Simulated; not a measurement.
**GeCCl (doublet): correlated methods under varied settings at a displaced geometry (v1)**

What do other methods and options give for GeCCl (doublet) at this geometry, and how long do they take?

The runs use an electronic-structure code, Gaussian basis; the settings change from run to run.

20 further runs of the same task are left out: 8 that didn't finish, 12 set aside as unsound or not needed. Runs told in other sessions of the task aren't counted.

### 1 The geometry

The geometry is a PBE0/def2-TZVP stationary point (not a proven minimum) with its atoms shifted at random (size 0.040 Å). No spin-orbit coupling is included. The filled d shell of Ge may be among the frozen orbitals whatever the setting's name suggests.

3 atoms, charge 0, spin multiplicity 2.

Atoms are counted from 1 here; the program's logs count them from 0.

Bond lengths: C1–Ge2 1.785 Å, Ge2–Cl3 2.092 Å. Angles: C1–Ge2–Cl3 177.5°.

### 2 MP2 on UHF/def2-SVP

The input, in.yaml:

```yaml
crystal:
  periodic: [false, false, false]
  atoms:
    - {symbol: C, position_ang: [-0.015433, -0.009008, -1.886660]}
    - {symbol: Ge, position_ang: [-0.016266, -0.025151, -0.101813]}
    - {symbol: Cl, position_ang: [0.031698, 0.034159, 1.988473]}
basis:
  gaussian: {orbitals: def2-SVP}
magnetization: {spin_polarized: true, initial_magnetization: 1}
correlation: {method: mp2, electrons: outside_noble_gas}
scf: {lower_state_search: off}
```

Command:

```bash
dft run in.yaml --threads 1 --pin off --events-out ev --progress --plain --max-ram 2393MiB
```

What it wrote:

```text
Functional definition: HF
  name "HF"
  cite "Fock, Z. Phys. 61, 126 (1930) doi:10.1007/BF01340294"
  parent pbe
  exchange = exact_x
  correlation = 0
these checks for a lower state are left out or cut short: stability, starts, cluster_reference, orbital_swaps, neighbouring_geometries, increment
615 factors; integrals over basis functions are off by at most 1.0e-3 eV
mean field evaluation 1: about -69988.7915 eV, gradient 1.4e1 eV
mean field evaluation 2: about -69988.8097 eV, gradient 1.4e1 eV
mean field evaluation 4: about -69990.1131 eV, gradient 2.0e0 eV
mean field evaluation 8: about -69990.1887 eV, gradient 5.3e-1 eV
mean field evaluation 16: about -69990.7171 eV, gradient 1.5e-2 eV
mean field -69990.71715228 eV, -2572.1114139342 hartree, gradient 2.3e-6 eV, S^2 1.723273; 0 other end points of the search recorded, 0 dependent functions left out
20 core orbitals not correlated: weight in the atoms' cores, before any rotation towards them, 0.997 or more for the frozen orbitals, at most 0.001 for the correlated occupied ones
reference -69990.71715228 eV, -2572.1114139342 hartree; 8, 7 occupied and 36, 37 virtual orbitals, 615 factors
second order -7.60115211 eV of doubles, -0.00000000 eV of singles
Total energy: -69998.31830439 eV, -2572.3907511221 hartree
Checks for a lower state left out: stability, starts, cluster_reference, orbital_swaps, neighbouring_geometries, increment
```

Wall time 1.1 s (1 thread of Arm Neoverse V2, shared host).

From the report: ⟨S²⟩ of the determinant 1.723 (pure doublet: 0.75). The determinant of MP2 (⟨S²⟩ 1.72) is far from a pure spin state, so its energy mixes those of several spin states; that is harmless only where they are near-degenerate.

### 3 HF (UHF)/cc-pVDZ

in.yaml, as its differences from that of step 2:

```diff
@@ -7,5 +7,7 @@
 basis:
-  gaussian: {orbitals: def2-SVP}
+  gaussian: {orbitals: cc-pVDZ}
 magnetization: {spin_polarized: true, initial_magnetization: 1}
-correlation: {method: mp2, electrons: outside_noble_gas}
-scf: {lower_state_search: off}
+hamiltonian: {xc: hf}
+accuracy: high
+scf: {lower_state_search: full}
+output: {forces: true, orbitals: {seedname: orbitals}}
```

Launched as before.

What it wrote, cut to the lines that bear on the results:

```text
Functional definition: HF
  name "HF"
  cite "Fock, Z. Phys. 61, 126 (1930) doi:10.1007/BF01340294"
  parent pbe
[...]
1186 factors; integrals over basis functions are off by at most 4.4e-9 eV
[...]
mean field -70002.19904095 eV, -2572.5333655603 hartree, gradient 2.6e-8 eV, S^2 1.643733; 20 other end points of the search recorded, 0 dependent functions left out
[...]
reference -70002.19904095 eV, -2572.5333655603 hartree; 28, 27 occupied and 31, 32 virtual orbitals, 1186 factors
Total energy: -70002.19904095 eV, -2572.5333655603 hartree
Atom 0 at    -0.015433    -0.009008    -1.886660 Å, force     0.081414     0.154340    -2.919099 eV/Å
Atom 1 at    -0.016266    -0.025151    -0.101813 Å, force    -0.193194    -0.317283     1.026579 eV/Å
Atom 2 at     0.031698     0.034159     1.988473 Å, force     0.111780     0.162942     1.892520 eV/Å
Dipole moment:    -0.001739    -0.004842     0.248596 e Å
```

Wall time 25 s (1 thread of Arm Neoverse V2, shared host); peak memory 0.25 GiB.

From the report: ⟨S²⟩ of the determinant 1.644 (pure doublet: 0.75). The determinant of HF (⟨S²⟩ 1.64) is far from a pure spin state, so its energy mixes those of several spin states; that is harmless only where they are near-degenerate.

### 4 BCCD on ROHF/cc-pVDZ

The input, in.yaml:

```yaml
crystal:
  periodic: [false, false, false]
  atoms:
    - {symbol: C, position_ang: [-0.015433, -0.009008, -1.886660]}
    - {symbol: Ge, position_ang: [-0.016266, -0.025151, -0.101813]}
    - {symbol: Cl, position_ang: [0.031698, 0.034159, 1.988473]}
basis:
  gaussian: {orbitals: cc-pVDZ}
magnetization: {spin_polarized: false, initial_magnetization: 1}
hamiltonian: {pseudopotentials: {relativity: none}}
correlation: {method: bccd, electrons: outside_noble_gas}
accuracy: high
scf: {lower_state_search: off}
output: {forces: true}
```

Same command.

What it wrote, cut to the lines that bear on the results:

```text
Functional definition: HF
  name "HF"
  cite "Fock, Z. Phys. 61, 126 (1930) doi:10.1007/BF01340294"
  parent pbe
[...]
1186 factors; integrals over basis functions are off by at most 4.4e-9 eV
[...]
mean field -70001.65150286 eV, -2572.5132439066 hartree, gradient 1.6e-8 eV, S^2 0.750000; 1 other end points of the search recorded, 0 dependent functions left out
20 core orbitals not correlated: weight in the atoms' cores, before any rotation towards them, 0.997 or more for the frozen orbitals, at most 0.002 for the correlated occupied ones
reference -70001.65150286 eV, -2572.5132439066 hartree; 8, 7 occupied and 31, 32 virtual orbitals, 1186 factors
second order -9.28040707 eV of doubles, -0.04090362 eV of singles
cycle   1  -9.46996777 eV  change   -1.5e-1 eV  update   1.3e-1
[...]
cycle  38  -9.91147669 eV  change  -5.6e-10 eV  update   1.7e-9
[...]
Total energy: -70011.56297955 eV, -2572.8774839565 hartree
Atom 0 at    -0.015433    -0.009008    -1.886660 Å, force     0.001970     0.013432    -1.239097 eV/Å
Atom 1 at    -0.016266    -0.025151    -0.101813 Å, force    -0.035017    -0.054725    -0.149261 eV/Å
Atom 2 at     0.031698     0.034159     1.988473 Å, force     0.033046     0.041293     1.388357 eV/Å
Dipole moment:     0.004227     0.003233     0.424537 e Å
Checks for a lower state left out: starts, cluster_reference, orbital_swaps, neighbouring_geometries, increment
```

Run time: 27 s. Hardware: 1 thread of Arm Neoverse V2, shared host; peak memory 0.33 GiB.

From the report: correlation -9.9115 eV; largest double amplitude 0.14.

### 5 All runs side by side

| level | correlated | functions | energy (eV) | time |
| --- | --- | --- | --- | --- |
| MP2 on UHF/def2-SVP | outside noble gas | 64 | -69998.3183 | 1.1 s |
| HF (UHF)/cc-pVDZ |  | 59 | -70002.1990 | 25 s |
| BCCD on ROHF/cc-pVDZ | outside noble gas | 59 | -70011.5630 | 27 s |

### 6 Summary of results

| quantity | value |
| --- | --- |
| runs | 3 |
| quickest | MP2 on UHF/def2-SVP, 1.1 s |
| slowest | BCCD on ROHF/cc-pVDZ, 27 s |

Total energies in different bases, with other cores or another treatment of relativity can't be set against each other. «valence» and «outside noble gas» are the program's key words; the logs give how many orbitals each freezes, and for Ga to Kr the 3d shell needn't follow the word's plain sense. BCCD on ROHF/cc-pVDZ took 26 times as long as MP2 on UHF/def2-SVP; the jobs differ in more than the method.
